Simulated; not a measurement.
**S in [Ne] 3s2 3p4: an all-electron calculation**

Wanted: eigenvalues, radial structure and energy terms of neutral sulfur.

Method: scalar-relativistic Kohn-Sham, PBE, spin-unpolarised, spherical densities, finite nucleus. Code: a radial shooting solver on a logarithmic mesh, Libxc functionals.

## (1) Starting point

```
element            : sulfur (Z = 16)
charge             : 0
electrons          : 16
configuration      : [Ne] 3s2 3p4
nuclear rms radius : 3.2611 fm
```

Outer shells as boxes (Hund's rule):

S
```
[Ne] core
3s [↑↓]
3p [↑↓][↑ ][↑ ]
```

## (2) The run

Settings of this run:

```text
Z 16
configuration [Ne] 3s2 3p4
relativity scalar-relativistic
functional pbe,pbe
spin unpolarised
nucleus finite rms 3.2611 fm
c 137.035999084
```

The run is started by

```bash
$ python run_ks.py task.json out
```

The same process makes all the runs of this session.

What does the calculation give?

The runs gave:

| quantity | value |
| --- | --- |
| total energy | -399.04554 hartree |
| exchange-correlation share of it | 6.38 % |
| −T/E | 1.0038 |
| highest occupied level | 3p, -7.009 eV |
| most extended occupied level | 3p, <r> = 2.07 bohr |
| radius at density 0.001 e/bohr³ | 4.08 bohr |
| maxima of the radial density | 3 |
| ionisation energy, NIST | 10.360 (exp.) eV |

What this shows: 3 principal shells are occupied and 3 maxima appear in the radial density. Relativity lifts −T/E to 1.004. Minus the highest eigenvalue, 7.009 eV, is 68 % of the tabulated ionisation energy (10.360 eV); the potential of a semilocal functional falls off too fast, so its top eigenvalue is too shallow. Spin polarisation and multiplet splitting are left out.

**Sources of the measured values.**

NIST reports: ionisation energy of S 10.36 eV.

Run time: the run behind this took 0.05 s of wall time on one thread of Arm Neoverse V2. The host was shared with other jobs.
